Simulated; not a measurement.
# AsH (triplet): from Hartree-Fock to the top rungs at distance As1–H2 = 2.501 Å, cc-pVTZ

Aim: climb from Hartree-Fock through coupled cluster and multireference methods for AsH (triplet) at one geometry and basis, and see what each rung misses.

The runs use an electronic-structure code, Gaussian basis; cc-pVTZ, core rule «outside noble gas», up to 14 orbitals frozen.

To be run: UHF; CCSD(T) on ROHF; CCSD(T) on UHF; BCCD(T) on ROHF; CISD as a restricted active space (open shells left free, so some higher excitations enter); CCSDT(Q) on ROHF; CCSDT(Q) on UHF; CCSDTQ on ROHF; CASSCF and MRCISD+Q, 4 electrons in 4 orbitals; CASSCF and NEVPT2, 4 electrons in 4 orbitals; CASSCF and MRCISD+Q, 6 electrons in 5 orbitals; CASSCF and NEVPT2, 6 electrons in 5 orbitals; Full CI.

2 further runs of the same task are left out: 1 for a known fault of the program, 1 that didn't finish. Runs told in other sessions of the task aren't counted.

### Step 1. What is computed

The geometry derives from a PBE0/def2-TZVP stationary point (not a proven minimum). One bond is set to the value named and the two fragments are kept rigid. No spin-orbit coupling is included. The filled d shell of As may be among the frozen orbitals whatever the setting's name suggests.

2 atoms, charge 0, spin multiplicity 3.

Atoms are counted from 1 here; the program's logs count them from 0.

No contacts short enough for the rule that draws bonds.

Geometry (Å):

```
As    0.00000    0.00000    0.00000
H     0.00000    0.00000    2.50100
```

In the tables R marks a restricted open-shell determinant and U an unrestricted one; 'pair' is the active space of 4 electrons in 4 orbitals; 'valence' is the active space of 6 electrons in 5 orbitals; energies count from the table's Hartree-Fock row.

### Step 2. UHF

File in.yaml:

```yaml
crystal:
  periodic: [false, false, false]
  atoms:
    - {symbol: As, position_ang: [0.000000, 0.000000, 0.000000]}
    - {symbol: H, position_ang: [0.000000, 0.000000, 2.501000]}
basis:
  gaussian: {orbitals: cc-pVTZ}
magnetization: {spin_polarized: true, initial_magnetization: 2}
hamiltonian: {xc: hf}
output: {orbitals: {seedname: orbitals}}
```

On the command line:

```bash
$ dft run in.yaml --threads 1 --pin off --events-out ev --progress --plain --max-ram 4096MiB --backend cpu
```

The program printed:

```text
Functional definition: HF
  name "HF"
  cite "Fock, Z. Phys. 61, 126 (1930) doi:10.1007/BF01340294"
  parent pbe
  exchange = exact_x
  correlation = 0
355 factors; integrals over basis functions are off by at most 2.0e-3 eV
mean field evaluation 1: about -60808.9436 eV, gradient 5.3e0 eV
mean field evaluation 2: about -60808.9430 eV, gradient 5.3e0 eV
mean field evaluation 4: about -60809.3928 eV, gradient 1.7e0 eV
mean field evaluation 8: about -60809.2634 eV, gradient 2.1e-1 eV
mean field evaluation 16: about -60810.4564 eV, gradient 2.5e-5 eV
mean field evaluation 32: about -60809.8198 eV, gradient 1.2e-1 eV
mean field -60810.45644366 eV, -2234.7430554968 hartree, gradient 2.6e-5 eV, S^2 2.790804; 2 other end points of the search recorded, 0 dependent functions left out
reference -60810.45644366 eV, -2234.7430554968 hartree; 18, 16 occupied and 39, 41 virtual orbitals, 355 factors
Total energy: -60810.45644366 eV, -2234.7430554968 hartree
```

Run time: 0.6 s. Hardware: 1 thread of AMD EPYC 7R13, shared host.

From the report: ⟨S²⟩ of the determinant 2.791 (pure triplet: 2.00). The determinant of HF (⟨S²⟩ 2.79) is far from a pure spin state, so its energy mixes those of several spin states; that is harmless only where they are near-degenerate.

### Step 3. CCSD(T) on ROHF

File in.yaml:

```yaml
crystal:
  periodic: [false, false, false]
  atoms:
    - {symbol: As, position_ang: [0.000000, 0.000000, 0.000000]}
    - {symbol: H, position_ang: [0.000000, 0.000000, 2.501000]}
basis:
  gaussian: {orbitals: cc-pVTZ}
magnetization: {spin_polarized: false, initial_magnetization: 2}
correlation: {method: ccsd_t, electrons: outside_noble_gas}
```

Same command.

The program printed, shortened:

```text
Functional definition: HF
  name "HF"
  cite "Fock, Z. Phys. 61, 126 (1930) doi:10.1007/BF01340294"
  parent pbe
[...]
355 factors; integrals over basis functions are off by at most 2.0e-3 eV
[...]
mean field -60809.14662501 eV, -2234.6949205490 hartree, gradient 9.7e-6 eV, S^2 2.000000; 2 other end points of the search recorded, 0 dependent functions left out
[...]
determinant -60809.14662501 eV, -2234.6949205490 hartree, with singles and doubles -60813.19478213 eV, -2234.8436875795 hartree
determinant -60807.97543789 eV, -2234.6518802165 hartree, with singles and doubles -60811.00420721 eV, -2234.7631854359 hartree
determinant -60807.35009567 eV, -2234.6288993136 hartree, with singles and doubles -60810.36073360 eV, -2234.7395382170 hartree
determinant -60808.87708570 eV, -2234.6850151620 hartree, with singles and doubles -60813.19100336 eV, -2234.8435487121 hartree
determinant -60808.87708570 eV, -2234.6850151620 hartree, with singles and doubles -60813.13630907 eV, -2234.8415387339 hartree
determinant -60809.14662501 eV, -2234.6949205490 hartree, with singles and doubles -60813.14273196 eV, -2234.8417747707 hartree
unrestricted determinant -60810.45644366 eV, -2234.7430554968 hartree, S^2 2.7908
14 core orbitals not correlated: weight in the atoms' cores, before any rotation towards them, 1.000 or more for the frozen orbitals, at most 0.000 for the correlated occupied ones
reference -60809.14662501 eV, -2234.6949205490 hartree; 4, 2 occupied and 39, 41 virtual orbitals, 355 factors
second order -2.92469914 eV of doubles, -0.08598526 eV of singles
cycle   1  -3.99610684 eV  change    1.1e-7 eV  update   5.4e-6
perturbative correction -0.20802825 eV, -0.0076448971 hartree
Total energy: -60813.35076009 eV, -2234.8494196637 hartree
```

It took 3 s on 1 thread of AMD EPYC 7R13, shared host.

From the report: correlation -4.2041 eV; T1 0.078; largest double amplitude 0.28.

### Step 4. CCSD(T) on UHF

Changes to in.yaml since step 3:

```diff
@@ -7,3 +7,3 @@
   gaussian: {orbitals: cc-pVTZ}
-magnetization: {spin_polarized: false, initial_magnetization: 2}
+magnetization: {spin_polarized: true, initial_magnetization: 2}
 correlation: {method: ccsd_t, electrons: outside_noble_gas}
```

Same command.

The program printed, shortened:

```text
Functional definition: HF
  name "HF"
  cite "Fock, Z. Phys. 61, 126 (1930) doi:10.1007/BF01340294"
  parent pbe
[...]
355 factors; integrals over basis functions are off by at most 2.0e-3 eV
[...]
mean field -60810.45644366 eV, -2234.7430554968 hartree, gradient 6.9e-6 eV, S^2 2.790803; 11 other end points of the search recorded, 0 dependent functions left out
determinant -60810.45644366 eV, -2234.7430554968 hartree, with singles and doubles -60813.14825928 eV, -2234.8419778961 hartree
determinant -60809.82023586 eV, -2234.7196752911 hartree, with singles and doubles -60812.80463438 eV, -2234.8293499140 hartree
determinant -60808.92964678 eV, -2234.6869467462 hartree, with singles and doubles -60811.45360665 eV, -2234.7797005605 hartree
determinant -60808.08721535 eV, -2234.6559879624 hartree, with singles and doubles -60811.01204147 eV, -2234.7634733396 hartree
[...]
determinant -60810.45644366 eV, -2234.7430554968 hartree, with singles and doubles -60813.18682110 eV, -2234.8433950171 hartree
determinant -60809.82023586 eV, -2234.7196752911 hartree, with singles and doubles -60812.96213878 eV, -2234.8351380938 hartree
determinant -60809.26332419 eV, -2234.6992091647 hartree, with singles and doubles -60813.18268432 eV, -2234.8432429930 hartree
determinant -60809.26332419 eV, -2234.6992091647 hartree, with singles and doubles -60813.14590655 eV, -2234.8418914350 hartree
14 core orbitals not correlated: weight in the atoms' cores, before any rotation towards them, 1.000 or more for the frozen orbitals, at most 0.000 for the correlated occupied ones
reference -60810.45644366 eV, -2234.7430554968 hartree; 4, 2 occupied and 39, 41 virtual orbitals, 355 factors
second order -2.10191586 eV of doubles, -0.00000000 eV of singles
cycle   1  -2.73037899 eV  change   -1.6e-6 eV  update   2.2e-6
perturbative correction -0.13920488 eV, -0.0051156849 hartree
Total energy: -60813.32602753 eV, -2234.8485107589 hartree
```

It took 5.5 s on 1 thread of AMD EPYC 7R13, shared host.

From the report: ⟨S²⟩ of the determinant 2.791 (pure triplet: 2.00); correlation -2.8696 eV; T1 0.062; largest double amplitude 0.21. The determinant of CCSD(T) (⟨S²⟩ 2.79) is far from a pure spin state, so its energy mixes those of several spin states; high orders of coupled cluster remove much of that, low ones don't.

### Step 5. BCCD(T) on ROHF

File in.yaml:

```yaml
crystal:
  periodic: [false, false, false]
  atoms:
    - {symbol: As, position_ang: [0.000000, 0.000000, 0.000000]}
    - {symbol: H, position_ang: [0.000000, 0.000000, 2.501000]}
basis:
  gaussian: {orbitals: cc-pVTZ}
magnetization: {spin_polarized: false, initial_magnetization: 2}
correlation: {method: bccd_t, electrons: outside_noble_gas}
```

The command is unchanged.

The program printed, shortened:

```text
Functional definition: HF
  name "HF"
  cite "Fock, Z. Phys. 61, 126 (1930) doi:10.1007/BF01340294"
  parent pbe
[...]
355 factors; integrals over basis functions are off by at most 2.0e-3 eV
[...]
mean field -60809.14662501 eV, -2234.6949205490 hartree, gradient 9.7e-6 eV, S^2 2.000000; 2 other end points of the search recorded, 0 dependent functions left out
[...]
determinant -60809.14662501 eV, -2234.6949205490 hartree, with singles and doubles -60813.19478213 eV, -2234.8436875795 hartree
determinant -60807.97543789 eV, -2234.6518802165 hartree, with singles and doubles -60811.00420721 eV, -2234.7631854359 hartree
determinant -60807.35009567 eV, -2234.6288993136 hartree, with singles and doubles -60810.36073360 eV, -2234.7395382170 hartree
determinant -60808.87708570 eV, -2234.6850151620 hartree, with singles and doubles -60813.19100336 eV, -2234.8435487121 hartree
determinant -60808.87708570 eV, -2234.6850151620 hartree, with singles and doubles -60813.13630907 eV, -2234.8415387339 hartree
determinant -60809.14662501 eV, -2234.6949205490 hartree, with singles and doubles -60813.14273196 eV, -2234.8417747707 hartree
unrestricted determinant -60810.45644366 eV, -2234.7430554968 hartree, S^2 2.7908
14 core orbitals not correlated: weight in the atoms' cores, before any rotation towards them, 1.000 or more for the frozen orbitals, at most 0.000 for the correlated occupied ones
reference -60809.14662501 eV, -2234.6949205490 hartree; 4, 2 occupied and 39, 41 virtual orbitals, 355 factors
second order -2.92469914 eV of doubles, -0.08598526 eV of singles
cycle   1  -4.03160053 eV  change   -3.5e-2 eV  update   3.7e-2
[...]
cycle  15  -4.02886507 eV  change    2.0e-6 eV  update   1.8e-6
perturbative correction -0.16044623 eV, -0.0058962903 hartree
Total energy: -60813.33593631 eV, -2234.8488748998 hartree
```

It took 3.6 s on 1 thread of AMD EPYC 7R13, shared host.

From the report: correlation -4.1893 eV; largest double amplitude 0.23.

### Step 6. CISD as a restricted active space (open shells left free, so some higher excitations enter)

Changes to in.yaml since step 5:

```diff
@@ -8,2 +8,2 @@
 magnetization: {spin_polarized: false, initial_magnetization: 2}
-correlation: {method: bccd_t, electrons: outside_noble_gas}
+correlation: {active_space: {ras: {orbitals: [2, 2, 39], electrons: 6, max_holes: 2, max_particles: 2}, fixed_orbitals: true}}
```

Same command.

The program printed:

```text
Functional definition: HF
  name "HF"
  cite "Fock, Z. Phys. 61, 126 (1930) doi:10.1007/BF01340294"
  parent pbe
  exchange = exact_x
  correlation = 0
355 factors; integrals over basis functions are off by at most 2.0e-3 eV
mean field evaluation 1: about -60808.7568 eV, gradient 5.9e0 eV
mean field evaluation 2: about -60808.7565 eV, gradient 5.9e0 eV
mean field evaluation 4: about -60809.1417 eV, gradient 8.6e-1 eV
mean field evaluation 8: about -60809.1466 eV, gradient 9.1e-4 eV
mean field -60809.14662501 eV, -2234.6949205490 hartree, gradient 9.7e-6 eV, S^2 2.000000; 0 other end points of the search recorded, 0 dependent functions left out
reference -60809.14662501 eV, -2234.6949205490 hartree; 18, 16 occupied and 39, 41 virtual orbitals, 355 factors
state -60812.93926040 eV, -2234.8342973291 hartree
Total energy: -60812.93926040 eV, -2234.8342973291 hartree
```

It took 0.94 s on 1 thread of AMD EPYC 7R13, shared host.

From the report: 15,506 determinants.

### Step 7. CCSDT(Q) on ROHF

Changes to in.yaml since step 6:

```diff
@@ -8,2 +8,2 @@
 magnetization: {spin_polarized: false, initial_magnetization: 2}
-correlation: {active_space: {ras: {orbitals: [2, 2, 39], electrons: 6, max_holes: 2, max_particles: 2}, fixed_orbitals: true}}
+correlation: {method: ccsdt_q, electrons: outside_noble_gas}
```

Same command.

The program printed, shortened:

```text
Functional definition: HF
  name "HF"
  cite "Fock, Z. Phys. 61, 126 (1930) doi:10.1007/BF01340294"
  parent pbe
[...]
571 factors; integrals over basis functions are off by at most 1.9e-7 eV
[...]
mean field -60809.14662810 eV, -2234.6949206628 hartree, gradient 7.0e-6 eV, S^2 2.000000; 2 other end points of the search recorded, 0 dependent functions left out
[...]
determinant -60809.14662810 eV, -2234.6949206628 hartree, with singles and doubles -60813.19480426 eV, -2234.8436883926 hartree
determinant -60807.97545526 eV, -2234.6518808548 hartree, with singles and doubles -60811.00423875 eV, -2234.7631865950 hartree
determinant -60807.35010794 eV, -2234.6288997646 hartree, with singles and doubles -60810.36075278 eV, -2234.7395389216 hartree
determinant -60808.87709020 eV, -2234.6850153274 hartree, with singles and doubles -60813.19102571 eV, -2234.8435495335 hartree
determinant -60808.87709020 eV, -2234.6850153274 hartree, with singles and doubles -60813.13631711 eV, -2234.8415390294 hartree
determinant -60809.14662810 eV, -2234.6949206628 hartree, with singles and doubles -60813.14273938 eV, -2234.8417750434 hartree
unrestricted determinant -60810.45644525 eV, -2234.7430555550 hartree, S^2 2.7908
14 core orbitals not correlated: weight in the atoms' cores, before any rotation towards them, 1.000 or more for the frozen orbitals, at most 0.000 for the correlated occupied ones
reference -60809.14662810 eV, -2234.6949206628 hartree; 4, 2 occupied and 39, 41 virtual orbitals, 571 factors
second order -2.92473077 eV of doubles, -0.08598535 eV of singles
cycle   1  -3.53012335 eV  change   -5.2e-1 eV  update   1.1e-1
[...]
cycle  20  -4.24537623 eV  change   -4.1e-8 eV  update   2.9e-7
perturbative correction -0.01209899 eV, -0.0004446298 hartree
Total energy: -60813.40410333 eV, -2234.8513799916 hartree
```

Run time: 15 s. Hardware: 1 thread of AMD EPYC 7R13, shared host; peak memory 0.3 GiB.

From the report: correlation -4.2575 eV; T1 0.070; largest double amplitude 0.32.

### Step 8. CCSDT(Q) on UHF

Changes to in.yaml since step 7:

```diff
@@ -7,3 +7,3 @@
   gaussian: {orbitals: cc-pVTZ}
-magnetization: {spin_polarized: false, initial_magnetization: 2}
+magnetization: {spin_polarized: true, initial_magnetization: 2}
 correlation: {method: ccsdt_q, electrons: outside_noble_gas}
```

Same command.

The program printed, shortened:

```text
Functional definition: HF
  name "HF"
  cite "Fock, Z. Phys. 61, 126 (1930) doi:10.1007/BF01340294"
  parent pbe
[...]
571 factors; integrals over basis functions are off by at most 1.9e-7 eV
[...]
mean field -60810.45644525 eV, -2234.7430555550 hartree, gradient 7.1e-6 eV, S^2 2.790803; 11 other end points of the search recorded, 0 dependent functions left out
determinant -60810.45644525 eV, -2234.7430555550 hartree, with singles and doubles -60813.14814377 eV, -2234.8419736512 hartree
determinant -60809.82024875 eV, -2234.7196757651 hartree, with singles and doubles -60812.80460350 eV, -2234.8293487790 hartree
determinant -60808.92966085 eV, -2234.6869472634 hartree, with singles and doubles -60811.45426638 eV, -2234.7797248051 hartree
determinant -60808.08723223 eV, -2234.6559885826 hartree, with singles and doubles -60811.01207071 eV, -2234.7634744142 hartree
[...]
determinant -60809.82024875 eV, -2234.7196757651 hartree, with singles and doubles -60812.96215073 eV, -2234.8351385330 hartree
determinant -60809.26332849 eV, -2234.6992093230 hartree, with singles and doubles -60813.18266939 eV, -2234.8432424444 hartree
determinant -60809.26332849 eV, -2234.6992093230 hartree, with singles and doubles -60813.14591650 eV, -2234.8418918006 hartree
14 core orbitals not correlated: weight in the atoms' cores, before any rotation towards them, 1.000 or more for the frozen orbitals, at most 0.000 for the correlated occupied ones
reference -60810.45644525 eV, -2234.7430555550 hartree; 4, 2 occupied and 39, 41 virtual orbitals, 571 factors
second order -2.10192447 eV of doubles, -0.00000000 eV of singles
cycle   1  -2.44193494 eV  change   -3.4e-1 eV  update   5.6e-2
[...]
cycle  23  -2.94851650 eV  change   -3.6e-7 eV  update   2.4e-7
perturbative correction -0.00925934 eV, -0.0003402743 hartree
Total energy: -60813.41422108 eV, -2234.8517518121 hartree
```

Wall time 17 s (1 thread of AMD EPYC 7R13, shared host); peak memory 0.27 GiB.

From the report: ⟨S²⟩ of the determinant 2.791 (pure triplet: 2.00); correlation -2.9578 eV; T1 0.088; largest double amplitude 0.31. The determinant of CCSDT(Q) (⟨S²⟩ 2.79) is far from a pure spin state, so its energy mixes those of several spin states; high orders of coupled cluster remove much of that, low ones don't.

### Step 9. CCSDTQ on ROHF

File in.yaml:

```yaml
crystal:
  periodic: [false, false, false]
  atoms:
    - {symbol: As, position_ang: [0.000000, 0.000000, 0.000000]}
    - {symbol: H, position_ang: [0.000000, 0.000000, 2.501000]}
basis:
  gaussian: {orbitals: cc-pVTZ}
magnetization: {spin_polarized: false, initial_magnetization: 2}
correlation: {method: ccsdtq, electrons: outside_noble_gas}
```

On the command line:

```bash
$ dft run in.yaml --threads 2 --pin off --events-out ev --progress --plain --max-ram 24576MiB --backend cuda --devices 0, --max-vram 18GiB
```

The program printed, shortened:

```text
Functional definition: HF
  name "HF"
  cite "Fock, Z. Phys. 61, 126 (1930) doi:10.1007/BF01340294"
  parent pbe
[...]
571 factors; integrals over basis functions are off by at most 1.9e-7 eV
[...]
mean field -60809.14662810 eV, -2234.6949206628 hartree, gradient 7.0e-6 eV, S^2 2.000000; 2 other end points of the search recorded, 0 dependent functions left out
[...]
determinant -60809.14662810 eV, -2234.6949206628 hartree, with singles and doubles -60813.19480283 eV, -2234.8436883401 hartree
determinant -60807.97545526 eV, -2234.6518808548 hartree, with singles and doubles -60811.00423749 eV, -2234.7631865485 hartree
determinant -60807.35010794 eV, -2234.6288997646 hartree, with singles and doubles -60810.36075127 eV, -2234.7395388662 hartree
determinant -60808.87709020 eV, -2234.6850153274 hartree, with singles and doubles -60813.19102544 eV, -2234.8435495237 hartree
determinant -60808.87709020 eV, -2234.6850153274 hartree, with singles and doubles -60813.13631854 eV, -2234.8415390819 hartree
determinant -60809.14662810 eV, -2234.6949206628 hartree, with singles and doubles -60813.14274094 eV, -2234.8417751009 hartree
unrestricted determinant -60810.45644525 eV, -2234.7430555550 hartree, S^2 2.7908
14 core orbitals not correlated: weight in the atoms' cores, before any rotation towards them, 1.000 or more for the frozen orbitals, at most 0.000 for the correlated occupied ones
reference -60809.14662810 eV, -2234.6949206628 hartree; 4, 2 occupied and 39, 41 virtual orbitals, 571 factors
second order -2.92473077 eV of doubles, -0.08598535 eV of singles
cycle   1  -3.53012510 eV  change   -5.2e-1 eV  update   1.1e-1
[...]
cycle  22  -4.25859092 eV  change   -2.4e-7 eV  update   1.5e-7
Total energy: -60813.40521903 eV, -2234.8514209926 hartree
```

Run time: 39 s. Hardware: 1 × H100 (card shared with other runs) with 2 threads of AMD EPYC 7R13, shared host; peak host memory 0.88 GiB.

From the report: correlation -4.2586 eV; T1 0.070; largest double amplitude 0.33.

### Step 10. CASSCF and MRCISD+Q, 4 electrons in 4 orbitals

Changes to in.yaml since step 9:

```diff
@@ -8,2 +8,2 @@
 magnetization: {spin_polarized: false, initial_magnetization: 2}
-correlation: {method: ccsdtq, electrons: outside_noble_gas}
+correlation: {method: fic_mrcisd_q, electrons: outside_noble_gas, active_space: {window: {electrons: 4, orbitals: 4}}}
```

On the command line:

```bash
$ dft run in.yaml --threads 1 --pin off --events-out ev --progress --plain --max-ram 4096MiB --backend cpu
```

The program printed, shortened:

```text
Functional definition: HF
  name "HF"
  cite "Fock, Z. Phys. 61, 126 (1930) doi:10.1007/BF01340294"
  parent pbe
[...]
355 factors; integrals over basis functions are off by at most 2.0e-3 eV
[...]
mean field -60809.14662501 eV, -2234.6949205490 hartree, gradient 9.7e-6 eV, S^2 2.000000; 0 other end points of the search recorded, 0 dependent functions left out
reference -60809.14662501 eV, -2234.6949205490 hartree; 18, 16 occupied and 39, 41 virtual orbitals, 355 factors
state -60810.76487115 eV, -2234.7543899980 hartree
contracted CI cycle   1: correlation 0.00000000 eV, 0.0000000000 hartree, residual 1.15e1 eV
contracted CI cycle   2: correlation -2.43905627 eV, -0.0896336647 hartree, residual 1.44e0 eV
contracted CI cycle   3: correlation -2.47899768 eV, -0.0911014843 hartree, residual 3.44e-1 eV
contracted CI cycle   4: correlation -2.48127539 eV, -0.0911851886 hartree, residual 1.04e-1 eV
contracted CI cycle   5: correlation -2.48146512 eV, -0.0911921613 hartree, residual 3.34e-2 eV
contracted CI cycle   6: correlation -2.48148772 eV, -0.0911929918 hartree, residual 1.09e-2 eV
contracted CI cycle   7: correlation -2.48149040 eV, -0.0911930903 hartree, residual 4.79e-3 eV
contracted CI cycle   8: correlation -2.48149091 eV, -0.0911931091 hartree, residual 1.73e-3 eV
contracted CI cycle   9: correlation -2.48149096 eV, -0.0911931109 hartree, residual 4.91e-4 eV
state -60810.76487115 eV, -2234.7543899980 hartree; corrected -60813.39155330 eV, -2234.8509187865 hartree
Total energy: -60813.39155330 eV, -2234.8509187865 hartree
```

Run time: 1 s. Hardware: 1 thread of AMD EPYC 7R13, shared host.

From the report: 10 determinants; active occupations 1.66, 1.00, 1.00, 0.34.

(Continued in part 2 of 2.)
